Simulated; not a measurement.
# Co: other elements on the same sites

The structure type of Co is kept and its elements are changed: Co → Sr; Co → Cu. Wanted are volume, gap and formation energy of each.

Computed with an electronic-structure code (DFT PBE, scalar-relativistic, plane waves, PAW, unless a step's input says otherwise).

2 further runs of the same task are left out: 2 set aside as unsound or not needed.

## Step 1: Starting point

Symmetry: P6_3/mmc, No. 194, hexagonal system. The conventional cell has a = 2.492 Å, b = 2.492 Å, c = 8.093 Å, α = 90.00°, β = 90.00°, γ = 120.00°. Co (site symmetry -3m) is surrounded by 12 Co at 2.48 to 2.49 Å. Co (site symmetry -6m2) is surrounded by 12 Co at 2.48 to 2.49 Å.

As a file:

```cif
data_structure
_symmetry_space_group_name_H-M 'P 1'
_symmetry_Int_Tables_number 1
_cell_length_a 2.4916
_cell_length_b 2.4916
_cell_length_c 8.0933
_cell_angle_alpha 90.000
_cell_angle_beta 90.000
_cell_angle_gamma 120.000
_cell_volume 43.51
loop_
_atom_site_label
_atom_site_type_symbol
_atom_site_fract_x
_atom_site_fract_y
_atom_site_fract_z
_atom_site_occupancy
Co1 Co 0.00000 0.00000 0.00000 1
Co2 Co 0.33333 0.66667 0.25000 1
Co3 Co 0.00000 0.00000 0.50000 1
Co4 Co 0.66667 0.33333 0.75000 1
```

It goes back to an entry of the Materials Project.

It is the result of an earlier relaxation at this level (volume 10.88 Å³/atom; gap on the mesh: none (metal), site moments up to 1.7 μB).

## Step 2: Swap Co → Sr

Sr starts from the relaxed positions of Co, with all lengths scaled by 1.351, a guess from tabulated radii.

## Step 3: Probe: one point at the start (Sr)

The input, input.yaml:

```yaml
crystal:
  lattice:
    - [3.3669296374, 0.0, 0.0]
    - [-1.6834648187, 2.9158465987, 0.0]
    - [0.0, 0.0, 10.9366210076]
  atoms:
    - { symbol: Sr, position: [0.0, 0.0, 0.0] }
    - { symbol: Sr, position: [0.3333333333, 0.6666666667, 0.25] }
    - { symbol: Sr, position: [0.0, 0.0, 0.5] }
    - { symbol: Sr, position: [0.6666666667, 0.3333333333, 0.75] }
basis:
  ecutwfc: 420
kpoints:
  mp_grid: { grid: [6, 6, 2] }
hamiltonian:
  xc: pbe
scf:
  occupations: { method: gaussian, width: 0.1 }
output:
  forces: true
  stress: true
  eigenvalues: true
```

Run with:

```console
dft run input.yaml --threads 1 --pin off --max-ram 2560MiB --backend cpu --events-out ev --progress --plain --runs-dir out
```

The log of the run (excerpt; [...] marks lines left out):

```text
Warning: RAYON_NUM_THREADS=1 ignored (pool sized by the plan → 1); use --threads N
[...]
Pseudopotentials: kind: paw
Pseudopotential: Sr, paw, valence charge 10, recommended cutoff 420 eV (normal), Sr.paw
Functional definition: PBE
[...]
Crystal: 4 atoms, lattice volume = 107.370 Å³
Basis set: ecut = 420 eV, 2137 PW (Γ), exchange–correlation on 48×48×150 points (8 copies of the dense FFT grid, shifted against one another)
Bands: 24, of which v1, the nominal top of the filled ones, is band 20 counted from 1 (19 counted from 0)
Symmetry: 24 space group operations
Space group: P63/mmc (ITA 194), of the structure as read, at distance tolerance 4.8e-5 Å
k-points: 14 of 72
[...]
SCF iter   1: F=—  HF=-14171.611265 eV  |F-HF|=—  |Δ(HF+E_count)|=         —  Δρ=2.58e-3  dr2=8.71e-3  ethr=1.77e-3  ⟨swp⟩=8.2  Hψ=1802  notcnv=0
[...]
SCF iter   6: F=-14171.611462 eV  HF=-14171.611462 eV  |F-HF|=1.18e-8  |Δ(HF+E_count)|=   1.63e-7  Δρ=5.48e-6  dr2=2.37e-8  ethr=2.50e-10  ⟨swp⟩=7.7  Hψ=1710  notcnv=0
[...]
SCF converged after 6 iterations
Free energy (F): -14171.611462 eV
[...]
E sigma→0 (E₀):  -14171.595070 eV
Entropy (-TS):   -0.032783 eV (-8.196 meV/atom)
Fermi energy:    11.973973 eV
[...]
--- Forces (eV/Å), atoms counted from 1 ---
  atom   1  Sr     0.00000000    -0.00000000    -0.00000000
  atom   2  Sr     0.00000000     0.00000000     0.00000000
  atom   3  Sr     0.00000000    -0.00000000     0.00000000
  atom   4  Sr     0.00000000    -0.00000000    -0.00000000
[...]
--- Stress (GPa, compression-positive) ---
       23.641962       0.000000      -0.000000
        0.000000      23.641962      -0.000000
       -0.000000      -0.000000      24.095361
  P = ⅓ Tr σ = 23.7931 GPa (237.931 kbar)
--- Band table (eV; the first three rows and the last of 14) ---
  k-point 0: bands = ["-23.7617", "-23.6284", "-23.6052", "-23.4659", "-6.7438", "-5.9122", "-5.8861", "-5.1596", "-5.1596", "-5.0608", "-5.0608", "-5.0391", "-5.0391", "-4.9371", "-4.9371", "-4.9210", "7.8558", "9.6075", "9.6160", "10.3856", "13.6688", "13.7254", "14.5519", "14.6854"]
[...]
```

It took 1.9 s on 1 thread of Intel Xeon Platinum 8259CL at 2.50GHz (Skylake/Cascade Lake), shared host; peak memory 0.39 GiB.

Read-out: pressure 23.8 GPa, largest force 0.00 eV/Å, gap on this mesh none (metal). With stress or forces this large, a rough relaxation on a coarse mesh goes ahead of the careful one.

## Step 4: Rough relaxation on the coarse mesh (Sr)

Changes to input.yaml since step 3:

```diff
@@ -22 +22,6 @@
   eigenvalues: true
+relax:
+  adjacent_minimum: "off"
+  f_tol: 0.05
+  max_steps: 60
+  cell: { stress_tol: 0.5 }
```

Run with:

```console
dft run input.yaml --threads 1 --pin off --max-ram 2560MiB --backend cpu --events-out ev --progress --plain --runs-dir out
```

The log of the run:

```text
Warning: RAYON_NUM_THREADS=1 ignored (pool sized by the plan → 1); use --threads N
Engine: dft, x86_64-unknown-linux-gnu
[... 3 set-up lines as earlier in the session ...]
  parameter kappa = 0.804
  parameter beta = 0.06672455060314922
  exchange = pbe_x(kappa = kappa, mu = beta*pi^2/3)
  correlation = pbe_c(beta = beta)
Crystal: 4 atoms, lattice volume = 107.370 Å³
Basis set: ecut = 420 eV, 2137 PW (Γ), exchange–correlation on 48×48×150 points (8 copies of the dense FFT grid, shifted against one another)
Bands: 24, of which v1, the nominal top of the filled ones, is band 20 counted from 1 (19 counted from 0)
[... 2 set-up lines as earlier in the session ...]
k-points: 14 of 72
Non-local potential: Sr, projectors of the file, l = 0: 3, l = 1: 2, l = 2: 2
PAW form: soft (Blöchl's): semilocal exchange-correlation on the pseudo side does not see the compensation charge
PAW one-centre angular grid: Sr, 110 points (default); XC on 64 Gauss nodes
Initial density: superposition of atomic densities (neutral atoms: chi_scale 0, normalization atom), corrected by the library's trained network
Initial wavefunctions: pseudopotential atomic-orbital guess
Functional: x = pbe(κ = 0.804, μ = 0.2195149727645171), c = pbe(β = 0.06672455060314922)
SCF iter   1: F=—  HF=-14171.611266 eV  |F-HF|=—  |Δ(HF+E_count)|=         —  Δρ=2.58e-3  dr2=8.71e-3  ethr=1.77e-3  ⟨swp⟩=8.2  Hψ=1802  notcnv=0
preconditioner: auto → Kerker (q_TF=auto, 2.314 Å⁻¹)  [metal: Δε(μ)=0.070 eV  Ē_g=14.312 eV  σ=0.100 eV  W_gap=0.37  n_scr=26 (ndim 8)  ℏωp=20.3 eV  f_vac=0.000  D(μ)=6.47/eV (n_scr^D=64)]
SCF iter   2: F=—  HF=-14171.611370 eV  |F-HF|=—  |Δ(HF+E_count)|=   1.05e-4  Δρ=1.69e-3  dr2=3.96e-3  ethr=2.18e-5  ⟨swp⟩=2.0  Hψ=622  notcnv=0
SCF iter   3: F=—  HF=-14171.611490 eV  |F-HF|=—  |Δ(HF+E_count)|=   1.20e-4  Δρ=4.59e-4  dr2=1.35e-4  ethr=9.90e-6  ⟨swp⟩=2.9  Hψ=578  notcnv=0
SCF iter   4: F=—  HF=-14171.611467 eV  |F-HF|=—  |Δ(HF+E_count)|=   2.27e-5  Δρ=2.63e-4  dr2=4.37e-5  ethr=3.37e-7  ⟨swp⟩=1.0  Hψ=336  notcnv=0
SCF iter   5: F=—  HF=-14171.611461 eV  |F-HF|=—  |Δ(HF+E_count)|=   5.99e-6  Δρ=4.36e-5  dr2=7.95e-7  ethr=1.09e-7  ⟨swp⟩=2.9  Hψ=596  notcnv=0
SCF iter   6: F=-14171.611462 eV  HF=-14171.611462 eV  |F-HF|=1.18e-8  |Δ(HF+E_count)|=   1.63e-7  Δρ=5.48e-6  dr2=2.37e-8  ethr=2.50e-10  ⟨swp⟩=7.7  Hψ=1709  notcnv=0
SCF 1 converged in 6 iterations: F = -14171.611462 eV  dr2 = 2.37e-8
relax step   1: F+E_penalty+E_count = -14171.61146161 eV  Δ(F+E_penalty+E_count) = +0.000e0 eV  max|allowed force component| = 1.989e-16 eV/Å  Δτ_max = 0.0000 Å  P = +23.793 GPa  Ω = 107.370 Å³  (6 SCF iters, dr2 threshold 1.00e-7 eV, accepted)
Crystal: 4 atoms, lattice volume = 123.625 Å³
Basis set: ecut = 420 eV, 2385 PW (Γ), exchange–correlation on 48×48×150 points (8 copies of the dense FFT grid, shifted against one another)
Initial density: handed on by an earlier stage of this run
Initial wavefunctions: those handed on with the density
iter 1 solved again at ethr=1.16e-4 eV; its pass at ethr=3.10e-3 eV (dr2=4.65e-2 eV) is discarded
SCF iter   1: F=—  HF=-14173.611583 eV  |F-HF|=—  |Δ(HF+E_count)|=         —  Δρ=6.08e-3  dr2=5.23e-2  ethr=1.16e-4  ⟨swp⟩=1.2  Hψ=1983  notcnv=0
preconditioner: auto → Resta (q_TF=auto, 2.261 Å⁻¹)  ε∞=2.7  [insulator: Δε(μ)=0.121 eV  Ē_g=14.408 eV  σ=0.100 eV  W_gap=0.55  n_scr=26 (ndim 8)  ℏωp=18.9 eV  f_vac=0.000  D(μ)=4.30/eV (n_scr^D=38)  ε∞_Penn≈2.7]
SCF iter   2: F=—  HF=-14173.592784 eV  |F-HF|=—  |Δ(HF+E_count)|=   1.88e-2  Δρ=2.50e-3  dr2=9.73e-3  ethr=1.16e-4  ⟨swp⟩=2.1  Hψ=585  notcnv=0
SCF iter   3: F=—  HF=-14173.588195 eV  |F-HF|=—  |Δ(HF+E_count)|=   4.59e-3  Δρ=3.97e-4  dr2=3.49e-4  ethr=2.43e-5  ⟨swp⟩=2.0  Hψ=557  notcnv=0
SCF iter   4: F=—  HF=-14173.588172 eV  |F-HF|=—  |Δ(HF+E_count)|=   2.28e-5  Δρ=1.83e-4  dr2=5.51e-5  ethr=8.73e-7  ⟨swp⟩=1.9  Hψ=402  notcnv=0
SCF iter   5: F=—  HF=-14173.588167 eV  |F-HF|=—  |Δ(HF+E_count)|=   4.81e-6  Δρ=6.48e-5  dr2=8.35e-6  ethr=1.38e-7  ⟨swp⟩=1.9  Hψ=365  notcnv=0
SCF iter   6: F=-14173.588166 eV  HF=-14173.588166 eV  |F-HF|=1.83e-7  |Δ(HF+E_count)|=   9.96e-7  Δρ=1.27e-5  dr2=3.17e-7  ethr=1.00e-9  ⟨swp⟩=5.7  Hψ=1688  notcnv=0
SCF 2 converged in 6 iterations: F = -14173.588166 eV  dr2 = 3.17e-7
relax step   2: F+E_penalty+E_count = -14173.58816617 eV  Δ(F+E_penalty+E_count) = -1.977e0 eV  max|allowed force component| = 7.748e-17 eV/Å  Δτ_max = 0.0000 Å  P = +15.653 GPa  Ω = 123.625 Å³  energy of the carried Pulay correction = -5.017e-4 eV  (6 SCF iters, dr2 threshold 4.00e-7 eV, accepted)
Crystal: 4 atoms, lattice volume = 141.131 Å³
Basis set: ecut = 420 eV, 2753 PW (Γ), exchange–correlation on 48×48×150 points (8 copies of the dense FFT grid, shifted against one another)
iter 1 solved again at ethr=5.60e-5 eV; its pass at ethr=3.10e-3 eV (dr2=2.24e-2 eV) is discarded
SCF iter   1: F=—  HF=-14174.973227 eV  |F-HF|=—  |Δ(HF+E_count)|=         —  Δρ=4.09e-3  dr2=2.49e-2  ethr=5.60e-5  ⟨swp⟩=1.5  Hψ=1896  notcnv=0
preconditioner: auto → Kerker (q_TF=auto, 2.211 Å⁻¹)  [metal: Δε(μ)=0.053 eV  Ē_g=1.883 eV  σ=0.100 eV  W_gap=0.29  n_scr=26 (ndim 8)  ℏωp=8.8 eV  f_vac=0.000  D(μ)=8.10/eV (n_scr^D=66)]
SCF iter   2: F=—  HF=-14174.966342 eV  |F-HF|=—  |Δ(HF+E_count)|=   6.89e-3  Δρ=2.23e-3  dr2=8.57e-3  ethr=5.60e-5  ⟨swp⟩=1.0  Hψ=336  notcnv=0
SCF iter   3: F=—  HF=-14174.962812 eV  |F-HF|=—  |Δ(HF+E_count)|=   3.53e-3  Δρ=4.57e-4  dr2=1.80e-4  ethr=2.14e-5  ⟨swp⟩=2.4  Hψ=608  notcnv=0
SCF iter   4: F=—  HF=-14174.962843 eV  |F-HF|=—  |Δ(HF+E_count)|=   3.11e-5  Δρ=1.54e-4  dr2=4.28e-5  ethr=4.50e-7  ⟨swp⟩=2.1  Hψ=635  notcnv=0
SCF iter   5: F=—  HF=-14174.962826 eV  |F-HF|=—  |Δ(HF+E_count)|=   1.65e-5  Δρ=2.43e-5  dr2=1.26e-6  ethr=1.07e-7  ⟨swp⟩=2.1  Hψ=571  notcnv=0
SCF iter   6: F=-14174.962826 eV  HF=-14174.962826 eV  |F-HF|=1.21e-8  |Δ(HF+E_count)|=   2.72e-7  Δρ=4.15e-6  dr2=2.54e-8  ethr=1.00e-9  ⟨swp⟩=7.6  Hψ=1698  notcnv=0
SCF 3 converged in 6 iterations: F = -14174.962826 eV  dr2 = 2.54e-8
relax step   3: F+E_penalty+E_count = -14174.96282580 eV  Δ(F+E_penalty+E_count) = -1.375e0 eV  max|allowed force component| = 8.327e-17 eV/Å  Δτ_max = 0.0000 Å  P = +9.979 GPa  Ω = 141.131 Å³  energy of the carried Pulay correction = -9.693e-4 eV  (6 SCF iters, dr2 threshold 4.00e-7 eV, accepted)
[... 11 lines left out ...]
relax step   4: F+E_penalty+E_count = -14175.88184121 eV  Δ(F+E_penalty+E_count) = -9.190e-1 eV  max|allowed force component| = 1.162e-16 eV/Å  Δτ_max = 0.0000 Å  P = +6.184 GPa  Ω = 159.601 Å³  energy of the carried Pulay correction = -1.398e-3 eV  (6 SCF iters, dr2 threshold 4.00e-7 eV, accepted)
[... 10 lines left out ...]
relax step   5: F+E_penalty+E_count = -14176.48244199 eV  Δ(F+E_penalty+E_count) = -6.006e-1 eV  max|allowed force component| = 1.318e-16 eV/Å  Δτ_max = 0.0000 Å  P = +3.057 GPa  Ω = 180.859 Å³  energy of the carried Pulay correction = -1.825e-3 eV  (5 SCF iters, dr2 threshold 4.00e-7 eV, accepted)
[... 10 lines left out ...]
relax step   6: F+E_penalty+E_count = -14176.73703715 eV  Δ(F+E_penalty+E_count) = -2.546e-1 eV  max|allowed force component| = 6.418e-17 eV/Å  Δτ_max = 0.0000 Å  P = +0.790 GPa  Ω = 202.820 Å³  energy of the carried Pulay correction = -2.207e-3 eV  (5 SCF iters, dr2 threshold 4.00e-7 eV, accepted)
[... 9 lines left out ...]
relax step   7: F+E_penalty+E_count = -14176.76011513 eV  Δ(F+E_penalty+E_count) = -2.308e-2 eV  max|allowed force component| = 9.830e-17 eV/Å  Δτ_max = 0.0000 Å  P = +0.054 GPa  Ω = 211.774 Å³  energy of the carried Pulay correction = -2.349e-3 eV  (4 SCF iters, dr2 threshold 4.00e-7 eV, accepted)
[... 10 lines left out ...]
relax step   8: F+E_penalty+E_count = -14176.82607965 eV  Δ(F+E_penalty+E_count) = -6.596e-2 eV  max|allowed force component| = 1.058e-16 eV/Å  Δτ_max = 0.0000 Å  P = +0.510 GPa  Ω = 211.774 Å³  stress off target by 5.24e-1 GPa  SCF on the basis re-selected at this cell (its energy is not comparable with the rows above)  (5 SCF iters)
[... 10 lines left out ...]
relax step   9: F+E_penalty+E_count = -14176.83884236 eV  Δ(F+E_penalty+E_count) = -1.276e-2 eV  max|allowed force component| = 5.031e-17 eV/Å  Δτ_max = 0.0000 Å  P = +0.127 GPa  Ω = 218.327 Å³  energy of the carried Pulay correction = -9.787e-5 eV  (4 SCF iters, dr2 threshold 4.00e-7 eV, accepted)
iter 1 solved again at ethr=3.73e-7 eV; its pass at ethr=3.10e-3 eV (dr2=1.49e-4 eV) is discarded
SCF iter   1: F=—  HF=-14176.839205 eV  |F-HF|=—  |Δ(HF+E_count)|=         —  Δρ=1.45e-5  dr2=2.17e-7  ethr=3.73e-7  ⟨swp⟩=4.9  Hψ=3054  notcnv=0
preconditioner: auto → Kerker (q_TF=auto, 2.056 Å⁻¹)  [metal: Δε(μ)=0.030 eV  Ē_g=1.814 eV  σ=0.100 eV  W_gap=0.17  n_scr=38 (ndim 8)  ℏωp=7.1 eV  f_vac=0.000  D(μ)=8.38/eV (n_scr^D=64)]
SCF iter   2: F=—  HF=-14176.838934 eV  |F-HF|=—  |Δ(HF+E_count)|=   2.71e-4  Δρ=8.17e-6  dr2=1.06e-7  ethr=5.42e-10  ⟨swp⟩=2.9  Hψ=658  notcnv=0
SCF iter   3: F=—  HF=-14176.838934 eV  |F-HF|=—  |Δ(HF+E_count)|=   2.55e-8  Δρ=1.48e-6  dr2=5.21e-9  ethr=2.64e-10  ⟨swp⟩=2.6  Hψ=620  notcnv=0
SCF iter   4: F=-14176.838934 eV  HF=-14176.838934 eV  |F-HF|=1.64e-11  |Δ(HF+E_count)|=  4.00e-10  Δρ=3.04e-7  dr2=2.68e-10  ethr=1.00e-11  ⟨swp⟩=6.1  Hψ=1425  notcnv=0
SCF 10 converged in 4 iterations: F = -14176.838934 eV  dr2 = 2.68e-10
relax step  10: F+E_penalty+E_count = -14176.83893389 eV  Δ(F+E_penalty+E_count) = -9.152e-5 eV  max|allowed force component| = 6.881e-17 eV/Å  Δτ_max = 0.0000 Å  P = +0.127 GPa  Ω = 218.327 Å³  stress off target by 1.64e-1 GPa  SCF on the basis re-selected at this cell (its energy is not comparable with the rows above)  (4 SCF iters)
basis re-selected at this cell: Δ(F+E_penalty+E_count) = -9.152e-5 eV, ΔP = -0.000 GPa vs the last step (what re-selecting the basis moved, of the pressure what is left beyond the Pulay correction that the steps carried, after the strain that the cell walked since its last selection, with what the two solves' SCF thresholds leave and, on support functions, any second-order correction that the steps lacked; it is no measure of the basis error at this ecutwfc). This SCF's stress stands 1.64e-1 GPa from its target on what of the cell is left free (relax.cell.stress_tol is 5.00e-1 GPa) and its largest allowed force component is 6.88e-17 eV/Å (relax.f_tol is 5.00e-2 eV/Å): within both
SCF converged after 4 iterations
Free energy (F): -14176.838934 eV
Harris-Foulkes:  -14176.838934 eV  (|F-HF|=1.64e-11)
Internal energy: -14176.797034 eV  (E = F + TS)
E sigma→0 (E₀):  -14176.817984 eV
Entropy (-TS):   -0.041900 eV (-10.475 meV/atom)
Fermi energy:    5.141515 eV
--- Per-component energies (eV) ---
  E_band       = -542.208716
  E_kinetic    = 966.271015
  E_local      = -3075.684851  (includes V_loc(G=0)·N_el)
  E_nonlocal   = 811.423876
  E_hartree    = 777.931306
  E_xc         = -685.097558
  E_vxc        = -637.245548  (∫ρ·V_xc dr)
  E_paw        = -10778.868420  (= ΣΔE_a)
  E_vpaw       = -162.835772  (= ΣTr[D̂ρ^β])
  E_aug_tail   = -0.000005  (compensation charges beyond the density's cutoff)
  E_ewald      = -2192.772397
  E_smearing   = -0.041900  (= −TS)
  E_closure    = 0.000000  (closes the sum)
  Σ components = -14176.838934   (vs F -14176.838934, Δ=0.00e0)
--- Forces (eV/Å), atoms counted from 1 ---
  atom   1  Sr    -0.00000000     0.00000000    -0.00000000
  atom   2  Sr     0.00000000    -0.00000000    -0.00000000
  atom   3  Sr    -0.00000000     0.00000000     0.00000000
  atom   4  Sr    -0.00000000     0.00000000     0.00000000
  max |Σ_I F_I| component: 1.16e-17 eV/Å
--- Stress (GPa, compression-positive) ---
        0.107899      -0.000000      -0.000000
        0.000000       0.107899      -0.000000
       -0.000000      -0.000000       0.163970
  P = ⅓ Tr σ = 0.1266 GPa (1.266 kbar)
--- Band table (eV; the first three rows and the last of 14) ---
  k-point 0: bands = ["-31.4406", "-31.4353", "-31.4304", "-31.4250", "-13.5337", "-13.4361", "-13.4294", "-13.3582", "-13.3582", "-13.3454", "-13.3454", "-13.3420", "-13.3420", "-13.3292", "-13.3292", "-13.3284", "1.4653", "2.4212", "2.4225", "4.0173", "5.2154", "6.4085", "6.4328", "7.3337"]
  k-point 1: bands = ["-31.4386", "-31.4386", "-31.4270", "-31.4270", "-13.5045", "-13.5045", "-13.3593", "-13.3593", "-13.3540", "-13.3540", "-13.3540", "-13.3540", "-13.3334", "-13.3334", "-13.3334", "-13.3334", "1.7187", "1.7187", "3.3792", "3.3792", "5.6851", "5.6851", "7.1482", "7.1482"]
  k-point 2: bands = ["-31.4375", "-31.4329", "-31.4281", "-31.4235", "-13.5165", "-13.4436", "-13.4394", "-13.3943", "-13.3739", "-13.3700", "-13.3673", "-13.3635", "-13.3545", "-13.3511", "-13.3355", "-13.3353", "1.8561", "2.7740", "2.7753", "4.4191", "5.1762", "6.2555", "6.4118", "6.6984"]
  k-point 13: bands = ["-31.4248", "-31.4248", "-31.4199", "-31.4199", "-13.4842", "-13.4842", "-13.4756", "-13.4756", "-13.4472", "-13.4472", "-13.4420", "-13.4420", "-13.3816", "-13.3816", "-13.3801", "-13.3801", "5.0196", "5.0196", "5.0233", "5.0233", "5.0806", "5.0806", "5.4617", "5.4617"]
--- Relaxed structure (8 steps of the walk, 8 accepted, 2 SCFs on fresh bases) ---
  F+E_penalty+E_count = -14176.83893389 eV   max|allowed force component| = 6.881e-17 eV/Å   (the final SCF, on the basis selected at the relaxed cell)
  cell:  # Å, volume = 218.3275 Å³
    - [4.2669828708376345, -7.673186244906396e-33, -3.3229794764189063e-17]
    - [-2.1334914354188173, 3.6953155636584447, 1.6614897382094532e-17]
    - [-1.0793860004142961e-16, 0.0, 13.84637214767447]
  atoms:
    - { symbol: Sr, position: [1.131543197774943e-34, -4.011189087666579e-34, 4.99649882877463e-36] }
    - { symbol: Sr, position: [0.3333333333333333, 0.6666666666666667, 0.24999999999999997] }
    - { symbol: Sr, position: [1.5407439555097887e-33, -4.795538240314933e-34, 0.49999999999999994] }
    - { symbol: Sr, position: [0.6666666666666666, 0.3333333333333333, 0.75] }
```

It took 23 s on 1 thread of Intel Xeon Platinum 8259CL at 2.50GHz (Skylake/Cascade Lake), shared host; peak memory 0.48 GiB.

Step by step:

| step | E - E(step 1) (eV/cell) | largest force component (eV/Å) | pressure (GPa) | volume (Å³) |
| --- | --- | --- | --- | --- |
| 1 | 0.0000 | 0.0000 | 23.79 | 107.37 |
| 2 | -1.9767 | 0.0000 | 15.65 | 123.62 |
| 3 | -3.3514 | 0.0000 | 9.98 | 141.13 |
| 4 | -4.2704 | 0.0000 | 6.18 | 159.60 |
| 5 | -4.8710 | 0.0000 | 3.06 | 180.86 |
| 6 | -5.1256 | 0.0000 | 0.79 | 202.82 |
| 7 | -5.1487 | 0.0000 | 0.05 | 211.77 |
| 8 | -5.2146 | 0.0000 | 0.51 | 211.77 |
| 9 | -5.2274 | 0.0000 | 0.13 | 218.33 |
| 10 | -5.2275 | 0.0000 | 0.13 | 218.33 |

Step 1 is the start. Steps 8, 10 each repeat the geometry before them on a plane-wave basis chosen anew, so the energy can jump there without any move.

|  | before | after | change |
| --- | --- | --- | --- |
| a (Å) | 3.367 | 4.267 | +26.7 % |
| b (Å) | 3.367 | 4.267 | +26.7 % |
| c (Å) | 10.937 | 13.846 | +26.6 % |
| volume (Å³/atom) | 26.84 | 54.58 | +103.3 % |
| shortest distance (Å) | 3.355 | 4.249 | +26.6 % |
| space group (0.01 Å) | P6_3/mmc | P6_3/mmc | same |

Forces and stress were held to the start's 24 operations: a distortion of lower symmetry was not tested.

(Continued in part 2 of 2.)
